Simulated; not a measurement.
# BaSn5 (P6/mmm): relaxation of cell and ions, by script, part 2 of 2

The task is a relaxation of cell and ions, for BaSn5 (P6/mmm), with the Python package of the program. Earlier steps stand in the parts before.

### Step 6. Again, from the shell

Run from a file, the same calculation prints its log.

input.yaml

```yaml
crystal:
  lattice:
    - [5.38735, 0.0, 0.0]
    - [-2.69367, 4.66558, 0.0]
    - [0.0, 0.0, 7.31306]
  atoms:
    - { symbol: Ba, position: [0.0, 0.0, 0.5] }
    - { symbol: Sn, position: [0.6666666666667, 0.3333333333333, 0.79599] }
    - { symbol: Sn, position: [0.0, 0.0, 0.0] }
    - { symbol: Sn, position: [0.6666666666667, 0.3333333333333, 0.20401] }
    - { symbol: Sn, position: [0.3333333333333, 0.6666666666667, 0.20401] }
    - { symbol: Sn, position: [0.3333333333333, 0.6666666666667, 0.79599] }
basis:
  ecutwfc: 517.0163386738
kpoints:
  mp_grid: { grid: [5, 5, 4] }
hamiltonian:
  xc: r2scan
scf:
  occupations: { method: gaussian, width: 0.15 }
relax:
  f_tol: 0.005
  cell: {}
```

Launch:

```sh
$ dft run input.yaml --threads 1 --pin off --max-ram 3072MiB --backend cpu --events-out ev --progress --plain --runs-dir out
```

Output:

```text
Warning: RAYON_NUM_THREADS=1 ignored (pool sized by the plan → 1); use --threads N
The last accepted step is kept in <dir> (removed where the run ends without a failure and the disk answers)
Engine: dft, aarch64-unknown-linux-gnu
Pseudopotentials: kind: paw
Pseudopotential: Ba, paw, valence charge 10, recommended cutoff 500 eV (meta_gga), Ba.paw
Pseudopotential: Sn, paw, valence charge 14, recommended cutoff 500 eV (meta_gga), Sn.paw
Functional definition: r2SCAN
  parameter k0 = 0.174
  parameter k1 = 0.065
  parameter a1 = 4.9479
  exchange = r2scan_x(k0 = k0, k1 = k1, a1 = a1)
  correlation = r2scan_c
Crystal: 6 atoms, lattice volume = 183.815 Å³
Basis set: ecut = 517.0163386738 eV, 4863 PW (Γ), exchange–correlation on 160×160×240 points (64 copies of the dense FFT grid, shifted against one another)
Bands: 48, of which v1, the nominal top of the filled ones, is band 40 counted from 1 (39 counted from 0)
Symmetry: 24 space group operations
Space group: P6/mmm (ITA 191), of the structure as read, at distance tolerance 5.7e-5 Å
k-points: 15 of 100
Non-local potential: Ba, projectors of the file, l = 0: 3, l = 1: 2, l = 2: 2, l = 3: 2
Non-local potential: Sn, projectors of the file, l = 0: 2, l = 1: 2, l = 2: 2, l = 3: 2
PAW form: soft (Blöchl's): semilocal exchange-correlation on the pseudo side does not see the compensation charge
PAW frozen core: Ba, regenerated for the run's functional (the file was generated under x = pbe(κ = 0.804, μ = 0.2195149727645171), c = pbe(β = 0.06672455060314922))
PAW frozen core: Sn, regenerated for the run's functional (the file was generated under x = pbe(κ = 0.804, μ = 0.2195149727645171), c = pbe(β = 0.06672455060314922))
PAW one-centre angular grid: Ba, 302 points (default); XC on 160 Gauss nodes
PAW one-centre angular grid: Sn, 590 points (default); XC on 249 of its mesh's 2787 points in the sphere
Initial density: superposition of atomic densities (neutral atoms: chi_scale 0, normalization atom), corrected by the library's trained network
Initial wavefunctions: pseudopotential atomic-orbital guess
Functional: x = r2scan, c = r2scan; τ floored in thin density (d = 2e-4 eV/Å³)
SCF iter   1: F=—  HF=-36159.067385 eV  |F-HF|=—  |Δ(HF+E_count)|=         —  Δρ=5.27e-3  dr2=4.07e-2  dr2_τ=6.36e-3  ethr=1.77e-3  ⟨swp⟩=8.7  Hψ=3230  notcnv=0
preconditioner: auto → Kerker (q_TF=auto, 2.375 Å⁻¹)  [metal: Δε(μ)=0.065 eV  Ē_g=18.905 eV  σ=0.150 eV  W_gap=0.23  n_scr=40 (ndim 8)  ℏωp=24.2 eV  f_vac=0.000  D(μ)=3.37/eV (n_scr^D=22)]
SCF iter   2: F=—  HF=-36159.153129 eV  |F-HF|=—  |Δ(HF+E_count)|=   8.57e-2  Δρ=2.85e-3  dr2=1.67e-2  dr2_τ=2.68e-4  ethr=5.09e-5  ⟨swp⟩=2.0  Hψ=1508  notcnv=0  defer=22
SCF iter   3: F=—  HF=-36159.153482 eV  |F-HF|=—  |Δ(HF+E_count)|=   3.53e-4  Δρ=8.40e-4  dr2=2.56e-3  dr2_τ=4.75e-5  ethr=2.09e-5  ⟨swp⟩=2.0  Hψ=992  notcnv=0  defer=22
SCF iter   4: F=—  HF=-36159.153371 eV  |F-HF|=—  |Δ(HF+E_count)|=   1.11e-4  Δρ=3.15e-4  dr2=3.29e-4  dr2_τ=3.16e-6  ethr=3.20e-6  ⟨swp⟩=2.6  Hψ=1305  notcnv=0  defer=22
SCF iter   5: F=—  HF=-36159.153401 eV  |F-HF|=—  |Δ(HF+E_count)|=   2.95e-5  Δρ=1.02e-4  dr2=4.82e-5  dr2_τ=2.57e-7  ethr=4.12e-7  ⟨swp⟩=2.0  Hψ=1224  notcnv=0  defer=22
SCF iter   6: F=—  HF=-36159.153429 eV  |F-HF|=—  |Δ(HF+E_count)|=   2.84e-5  Δρ=3.21e-5  dr2=6.25e-6  dr2_τ=5.91e-8  ethr=6.02e-8  ⟨swp⟩=2.0  Hψ=1201  notcnv=0  defer=22
SCF iter   7: F=—  HF=-36159.153430 eV  |F-HF|=—  |Δ(HF+E_count)|=   7.58e-7  Δρ=1.52e-5  dr2=1.21e-6  dr2_τ=1.69e-8  ethr=7.82e-9  ⟨swp⟩=3.0  Hψ=1416  notcnv=0  defer=22
SCF iter   8: F=—  HF=-36159.153430 eV  |F-HF|=—  |Δ(HF+E_count)|=   4.17e-8  Δρ=4.99e-6  dr2=1.71e-7  dr2_τ=2.00e-9  ethr=1.51e-9  ⟨swp⟩=3.0  Hψ=1423  notcnv=0  defer=22
SCF iter   9: F=-36159.153430 eV  HF=-36159.153430 eV  |F-HF|=1.92e-9  |Δ(HF+E_count)|=   4.91e-9  Δρ=1.39e-6  dr2=6.49e-9  dr2_τ=6.07e-11  ethr=1.25e-10  ⟨swp⟩=5.0  Hψ=2446  notcnv=0
SCF 1 converged in 9 iterations: F = -36159.153430 eV  dr2 = 6.49e-9
relax step   1: F+E_penalty+E_count = -36159.15342980 eV  Δ(F+E_penalty+E_count) = +0.000e0 eV  max|allowed force component| = 4.712e-2 eV/Å  Δτ_max = 0.0000 Å  P = -0.501 GPa  Ω = 183.815 Å³  (9 SCF iters, dr2 threshold 1.00e-7 eV, accepted)
Crystal: 6 atoms, lattice volume = 181.018 Å³
Basis set: ecut = 517.0163386738 eV, 4803 PW (Γ), exchange–correlation on 160×160×240 points (64 copies of the dense FFT grid, shifted against one another)
Initial density: handed on by an earlier stage of this run
Initial wavefunctions: those handed on with the density
iter 1 solved again at ethr=5.71e-6 eV; its pass at ethr=3.10e-3 eV (dr2=4.57e-3 eV) is discarded
SCF iter   1: F=—  HF=-36159.138873 eV  |F-HF|=—  |Δ(HF+E_count)|=         —  Δρ=7.44e-4  dr2=4.46e-3  dr2_τ=1.25e-2  ethr=5.71e-6  ⟨swp⟩=2.0  Hψ=4088  notcnv=0
preconditioner: auto → Kerker (q_TF=auto, 2.381 Å⁻¹)  [metal: Δε(μ)=0.013 eV  Ē_g=18.867 eV  σ=0.150 eV  W_gap=0.05  n_scr=40 (ndim 8)  ℏωp=24.4 eV  f_vac=0.000  D(μ)=2.92/eV (n_scr^D=20)]
SCF iter   2: F=—  HF=-36159.159744 eV  |F-HF|=—  |Δ(HF+E_count)|=   2.09e-2  Δρ=5.99e-4  dr2=2.47e-3  dr2_τ=7.72e-6  ethr=5.57e-6  ⟨swp⟩=2.1  Hψ=1327  notcnv=0
SCF iter   3: F=—  HF=-36159.159325 eV  |F-HF|=—  |Δ(HF+E_count)|=   4.19e-4  Δρ=2.08e-4  dr2=6.61e-4  dr2_τ=1.11e-5  ethr=3.09e-6  ⟨swp⟩=2.0  Hψ=804  notcnv=0
SCF iter   4: F=—  HF=-36159.159216 eV  |F-HF|=—  |Δ(HF+E_count)|=   1.09e-4  Δρ=2.05e-4  dr2=7.09e-5  dr2_τ=1.16e-6  ethr=8.26e-7  ⟨swp⟩=2.0  Hψ=828  notcnv=0
SCF iter   5: F=—  HF=-36159.159256 eV  |F-HF|=—  |Δ(HF+E_count)|=   4.05e-5  Δρ=4.67e-5  dr2=7.61e-6  dr2_τ=1.72e-7  ethr=8.86e-8  ⟨swp⟩=2.0  Hψ=869  notcnv=0
SCF iter   6: F=-36159.159258 eV  HF=-36159.159257 eV  |F-HF|=1.38e-7  |Δ(HF+E_count)|=   1.28e-6  Δρ=1.12e-5  dr2=3.03e-7  dr2_τ=3.05e-9  ethr=7.50e-10  ⟨swp⟩=3.7  Hψ=3049  notcnv=0
SCF 2 converged in 6 iterations: F = -36159.159258 eV  dr2 = 3.03e-7
relax step   2: F+E_penalty+E_count = -36159.15925757 eV  Δ(F+E_penalty+E_count) = -5.828e-3 eV  max|allowed force component| = 1.215e-2 eV/Å  Δτ_max = 0.0151 Å  P = -0.024 GPa  Ω = 181.018 Å³  energy of the carried Pulay correction = +3.597e-5 eV  (6 SCF iters, dr2 threshold 6.00e-7 eV, accepted)
Crystal: 6 atoms, lattice volume = 180.929 Å³
Basis set: ecut = 517.0163386738 eV, 4791 PW (Γ), exchange–correlation on 160×160×240 points (64 copies of the dense FFT grid, shifted against one another)
iter 1 solved again at ethr=7.67e-9 eV; its pass at ethr=3.10e-3 eV (dr2=6.14e-6 eV) is discarded
SCF iter   1: F=—  HF=-36159.158980 eV  |F-HF|=—  |Δ(HF+E_count)|=         —  Δρ=7.37e-5  dr2=4.26e-6  dr2_τ=2.12e-4  ethr=7.67e-9  ⟨swp⟩=3.4  Hψ=3534  notcnv=0
preconditioner: auto → Kerker (q_TF=auto, 2.381 Å⁻¹)  [metal: Δε(μ)=0.017 eV  Ē_g=18.885 eV  σ=0.150 eV  W_gap=0.06  n_scr=40 (ndim 8)  ℏωp=24.4 eV  f_vac=0.000  D(μ)=2.95/eV (n_scr^D=20)]
SCF iter   2: F=—  HF=-36159.159279 eV  |F-HF|=—  |Δ(HF+E_count)|=   2.99e-4  Δρ=6.65e-5  dr2=8.47e-6  dr2_τ=7.90e-8  ethr=5.32e-9  ⟨swp⟩=3.0  Hψ=1505  notcnv=0
SCF iter   3: F=—  HF=-36159.159280 eV  |F-HF|=—  |Δ(HF+E_count)|=   3.84e-7  Δρ=3.74e-5  dr2=3.64e-6  dr2_τ=1.47e-8  ethr=5.32e-9  ⟨swp⟩=2.0  Hψ=791  notcnv=0
SCF iter   4: F=—  HF=-36159.159280 eV  |F-HF|=—  |Δ(HF+E_count)|=   1.86e-7  Δρ=8.52e-6  dr2=3.23e-7  dr2_τ=2.21e-9  ethr=4.55e-9  ⟨swp⟩=2.0  Hψ=828  notcnv=0
SCF iter   5: F=—  HF=-36159.159280 eV  |F-HF|=—  |Δ(HF+E_count)|=   2.09e-8  Δρ=2.02e-6  dr2=1.73e-8  dr2_τ=1.19e-10  ethr=4.04e-10  ⟨swp⟩=2.7  Hψ=1355  notcnv=0
SCF iter   6: F=-36159.159280 eV  HF=-36159.159280 eV  |F-HF|=4.51e-10  |Δ(HF+E_count)|=   2.09e-9  Δρ=5.41e-7  dr2=1.50e-9  dr2_τ=1.87e-11  ethr=1.16e-11  ⟨swp⟩=5.0  Hψ=2496  notcnv=0
SCF 3 converged in 6 iterations: F = -36159.159280 eV  dr2 = 1.50e-9
relax step   3: F+E_penalty+E_count = -36159.15927999 eV  Δ(F+E_penalty+E_count) = -2.242e-5 eV  max|allowed force component| = 7.924e-3 eV/Å  Δτ_max = 0.0022 Å  P = +0.027 GPa  Ω = 180.929 Å³  energy of the carried Pulay correction = +3.712e-5 eV  (6 SCF iters, dr2 threshold 9.26e-9 eV, accepted)
Crystal: 6 atoms, lattice volume = 180.994 Å³
iter 1 solved again at ethr=1.61e-9 eV; its pass at ethr=3.10e-3 eV (dr2=1.29e-6 eV) is discarded
SCF iter   1: F=—  HF=-36159.159248 eV  |F-HF|=—  |Δ(HF+E_count)|=         —  Δρ=2.74e-5  dr2=7.48e-7  dr2_τ=3.22e-5  ethr=1.61e-9  ⟨swp⟩=3.4  Hψ=3537  notcnv=0
preconditioner: auto → Kerker (q_TF=auto, 2.381 Å⁻¹)  [metal: Δε(μ)=0.017 eV  Ē_g=18.884 eV  σ=0.150 eV  W_gap=0.07  n_scr=40 (ndim 8)  ℏωp=24.4 eV  f_vac=0.000  D(μ)=2.94/eV (n_scr^D=20)]
SCF iter   2: F=—  HF=-36159.159298 eV  |F-HF|=—  |Δ(HF+E_count)|=   5.01e-5  Δρ=2.62e-5  dr2=1.94e-6  dr2_τ=1.08e-8  ethr=9.35e-10  ⟨swp⟩=3.0  Hψ=1498  notcnv=0  recentre
SCF iter   3: F=—  HF=-36159.159298 eV  |F-HF|=—  |Δ(HF+E_count)|=   5.47e-8  Δρ=2.27e-5  dr2=1.89e-6  dr2_τ=1.32e-8  ethr=9.35e-10  ⟨swp⟩=1.0  Hψ=720  notcnv=0
SCF iter   4: F=—  HF=-36159.159298 eV  |F-HF|=—  |Δ(HF+E_count)|=   2.36e-9  Δρ=2.29e-5  dr2=2.08e-6  dr2_τ=9.29e-9  ethr=9.35e-10  ⟨swp⟩=1.0  Hψ=720  notcnv=0
SCF iter   5: F=—  HF=-36159.159298 eV  |F-HF|=—  |Δ(HF+E_count)|=   1.59e-8  Δρ=2.60e-5  dr2=2.61e-6  dr2_τ=1.34e-8  ethr=9.35e-10  ⟨swp⟩=1.0  Hψ=720  notcnv=0
SCF iter   6: F=—  HF=-36159.159298 eV  |F-HF|=—  |Δ(HF+E_count)|=   2.68e-8  Δρ=2.88e-5  dr2=3.17e-6  dr2_τ=1.62e-8  ethr=9.35e-10  ⟨swp⟩=1.0  Hψ=720  notcnv=0
SCF iter   7: F=—  HF=-36159.159298 eV  |F-HF|=—  |Δ(HF+E_count)|=   1.45e-7  Δρ=1.12e-5  dr2=4.47e-7  dr2_τ=2.21e-9  ethr=9.35e-10  ⟨swp⟩=2.0  Hψ=1311  notcnv=0
SCF iter   8: F=—  HF=-36159.159298 eV  |F-HF|=—  |Δ(HF+E_count)|=   2.86e-9  Δρ=1.17e-6  dr2=5.75e-9  dr2_τ=4.23e-11  ethr=5.58e-10  ⟨swp⟩=2.1  Hψ=1299  notcnv=0
SCF iter   9: F=-36159.159298 eV  HF=-36159.159298 eV  |F-HF|=2.33e-10  |Δ(HF+E_count)|=   2.47e-9  Δρ=3.65e-7  dr2=7.53e-10  dr2_τ=7.16e-12  ethr=4.91e-12  ⟨swp⟩=5.0  Hψ=2654  notcnv=0
SCF 4 converged in 9 iterations: F = -36159.159298 eV  dr2 = 7.53e-10
relax step   4: F+E_penalty+E_count = -36159.15929796 eV  Δ(F+E_penalty+E_count) = -1.797e-5 eV  max|allowed force component| = 1.341e-5 eV/Å  Δτ_max = 0.0008 Å  P = -0.000 GPa  Ω = 180.994 Å³  energy of the carried Pulay correction = +3.628e-5 eV  (9 SCF iters, dr2 threshold 3.92e-9 eV, accepted)
Basis set: ecut = 517.0163386738 eV, 4803 PW (Γ), exchange–correlation on 160×160×216 points (64 copies of the dense FFT grid, shifted against one another)
Initial wavefunctions: pseudopotential atomic-orbital guess (no wavefunctions were taken with the density)
iter 1 solved again at ethr=3.24e-7 eV; its pass at ethr=3.10e-3 eV (dr2=2.59e-4 eV) is discarded
SCF iter   1: F=—  HF=-36159.159214 eV  |F-HF|=—  |Δ(HF+E_count)|=         —  Δρ=2.34e-6  dr2=2.46e-9  dr2_τ=4.18e-9  ethr=3.24e-7  ⟨swp⟩=3.1  Hψ=5256  notcnv=0
eigensolver tolerance schedule: the retry pair's looser diagonalisation over-reported the residual by 105153.48 of it (diagonalisation noise at an unbounded share of the residual, at the tolerance the schedule requests for it); recorded, not acted on — ethr = c·dr2/N_el stays at c = 1.0e-1
preconditioner: auto → Kerker (q_TF=auto, 2.381 Å⁻¹)  [metal: Δε(μ)=0.017 eV  Ē_g=18.884 eV  σ=0.150 eV  W_gap=0.06  n_scr=40 (ndim 8)  ℏωp=24.4 eV  f_vac=0.000  D(μ)=2.95/eV (n_scr^D=20)]
SCF iter   2: F=—  HF=-36159.159264 eV  |F-HF|=—  |Δ(HF+E_count)|=   4.98e-5  Δρ=1.18e-6  dr2=5.37e-10  dr2_τ=2.90e-10  ethr=3.08e-12  ⟨swp⟩=4.1  Hψ=2085  notcnv=0
SCF iter   3: F=—  HF=-36159.159264 eV  |F-HF|=—  |Δ(HF+E_count)|=   5.41e-9  Δρ=2.78e-7  dr2=1.97e-10  dr2_τ=1.46e-11  ethr=1.00e-12  ⟨swp⟩=2.0  Hψ=1327  notcnv=0
SCF iter   4: F=—  HF=-36159.159264 eV  |F-HF|=—  |Δ(HF+E_count)|=  1.82e-10  Δρ=1.08e-7  dr2=7.63e-11  dr2_τ=1.33e-12  ethr=1.00e-12  ⟨swp⟩=1.0  Hψ=720  notcnv=0
SCF iter   5: F=-36159.159264 eV  HF=-36159.159264 eV  |F-HF|=1.46e-11  |Δ(HF+E_count)|=    0.00e0  Δρ=4.64e-8  dr2=9.16e-12  dr2_τ=2.95e-13  ethr=1.00e-12  ⟨swp⟩=4.6  Hψ=2218  notcnv=0
SCF 5 converged in 5 iterations: F = -36159.159264 eV  dr2 = 9.16e-12
relax step   5: F+E_penalty+E_count = -36159.15926411 eV  Δ(F+E_penalty+E_count) = +3.385e-5 eV  max|allowed force component| = 3.766e-6 eV/Å  Δτ_max = 0.0000 Å  P = -0.001 GPa  Ω = 180.994 Å³  stress off target by 1.15e-3 GPa  SCF on the basis re-selected at this cell (its energy is not comparable with the rows above)  (5 SCF iters)
basis re-selected at this cell: Δ(F+E_penalty+E_count) = +3.385e-5 eV, ΔP = -0.000 GPa vs the last step (what re-selecting the basis moved, of the pressure what is left beyond the Pulay correction that the steps carried, after the strain that the cell walked since its last selection, with what the two solves' SCF thresholds leave and, on support functions, any second-order correction that the steps lacked; it is no measure of the basis error at this ecutwfc). The dense FFT grid was sized anew with the basis: this SCF ran on 40×40×54 points, the steps before it on 40×40×60, so part of this shift can come from that change (see relax.cell in the input reference). This SCF's stress stands 1.15e-3 GPa from its target on what of the cell is left free (relax.cell.stress_tol is 5.00e-2 GPa) and its largest allowed force component is 3.77e-6 eV/Å (relax.f_tol is 5.00e-3 eV/Å): within both
SCF converged after 5 iterations
Free energy (F): -36159.159264 eV
Harris-Foulkes:  -36159.159264 eV  (|F-HF|=1.46e-11)
Internal energy: -36159.126123 eV  (E = F + TS)
E sigma→0 (E₀):  -36159.142694 eV
Entropy (-TS):   -0.033141 eV (-5.524 meV/atom)
Fermi energy:    10.330206 eV
--- Per-component energies (eV) ---
  E_band       = -532.285732
  E_kinetic    = 1100.573093
  E_local      = -5415.476716  (includes V_loc(G=0)·N_el)
  E_nonlocal   = -108.822033
  E_hartree    = 3187.417550
  E_xc         = -2031.133988
  E_vxc        = -671.257621  (∫ρ·V_xc dr)
  E_paw        = -26046.745978  (= ΣΔE_a)
  E_vpaw       = -1852.880087  (= ΣTr[D̂ρ^β])
  E_aug_tail   = -0.000002  (compensation charges beyond the density's cutoff)
  E_vtau       = 40.742435  (kinetic-family band-sum trace: ∫τ·v_τ [+ j·A + Jᵃ·Aᵃ] dr)
  E_ewald      = -6848.685065
  E_core_change = 3.747015  (= ΣΔE_core)
  E_smearing   = -0.033141  (= −TS)
  E_closure    = 0.000000  (closes the sum)
  Σ components = -36159.159264   (vs F -36159.159264, Δ=0.00e0)
--- Forces (eV/Å), atoms counted from 1 ---
  atom   1  Ba    -0.00000000     0.00000000     0.00000000
  atom   2  Sn    -0.00000000    -0.00000000     0.00000377
  atom   3  Sn     0.00000000    -0.00000000     0.00000000
  atom   4  Sn    -0.00000000    -0.00000000    -0.00000377
  atom   5  Sn     0.00000000     0.00000000    -0.00000377
  atom   6  Sn     0.00000000     0.00000000     0.00000377
  max |Σ_I F_I| component: 5.55e-17 eV/Å
--- Stress (GPa, compression-positive) ---
       -0.000357      -0.000000       0.000000
       -0.000000      -0.000357       0.000000
        0.000000       0.000000      -0.001149
  P = ⅓ Tr σ = -0.0006 GPa (-0.006 kbar)
--- Relaxed structure (4 steps of the walk, 4 accepted, 1 SCFs on fresh bases) ---
  F+E_penalty+E_count = -36159.15926411 eV   max|allowed force component| = 3.766e-6 eV/Å   (the final SCF, on the basis selected at the relaxed cell)
  cell:  # Å, volume = 180.9941 Å³
    - [5.359488077282609, -2.871822448717368e-6, 0.0]
    - [-2.679741551570109, 4.641454262117781, 0.0]
    - [0.0, 0.0, 7.275906769698287]
  atoms:
    - { symbol: Ba, position: [8.341997004122606e-35, 7.954958763643595e-36, 0.49999999999999994] }
    - { symbol: Sn, position: [0.6666666666666669, 0.3333333333333333, 0.7941098187329685] }
    - { symbol: Sn, position: [4.94823385610932e-35, -1.2254826342786968e-35, 2.9651122033335e-20] }
    - { symbol: Sn, position: [0.6666666666666669, 0.3333333333333333, 0.20589018126703126] }
    - { symbol: Sn, position: [0.3333333333333334, 0.6666666666666666, 0.20589018126703124] }
    - { symbol: Sn, position: [0.3333333333333334, 0.6666666666666666, 0.7941098187329685] }
```

Run time: 88 s. Hardware: 1 thread of Arm Neoverse V1, shared host; peak memory 0.9 GiB.

Script and command line differ by 0.000 meV in the energy.

### Step 7. Results

What follows sums up all 2 parts.

| quantity | value |
| --- | --- |
| free energy | -36159.1593 eV (-6026.5265 eV/atom) |
| moves of the relaxation | 3 |
| energy gained (ahead of the last change of basis) | 1.0 meV/atom |
| last largest force component | 0.0000 eV/Å |
| relaxed conventional cell | a = 5.359 Å, b = 5.359 Å, c = 7.276 Å, α = 90.00°, β = 90.00°, γ = 120.00° |
| space group at the end | P6/mmm |

A measured lattice constant a of BaSn5 is 5.368 Å (300 K; powder; “Physical properties of single crystalline BaSn5”, 2012, arxiv:1201.5861); the calculated 5.359 Å misses it by -0.2 %. 2 values of this kind are on record (5.368 to 5.37 Å); this one was drawn at random, those with a stated uncertainty first. Measured lattice constant c of BaSn5: 7.097 Å (300 K; powder; “Physical properties of single crystalline BaSn5”, 2012, arxiv:1201.5861). This calculation gives 7.276 Å (+2.5 %). That is the cell relaxed with r2SCAN, without thermal expansion or zero-point motion. The volume shrank by 1.5 % over 3 moves, and the space group stayed P6/mmm. What to keep in mind:
- The mesh is modest for a metal, so energies can be off by several to tens of meV an atom and pressures by half a GPa or more; differences at equal mesh fare better.
- Energies along a relaxation are free energies. Rows at an unchanged volume are solved on a plane-wave basis chosen afresh for that cell, so the energy jumps there and such rows are no steps of the walk.
- This cell is a computed structure, which may not be the phase found in nature.
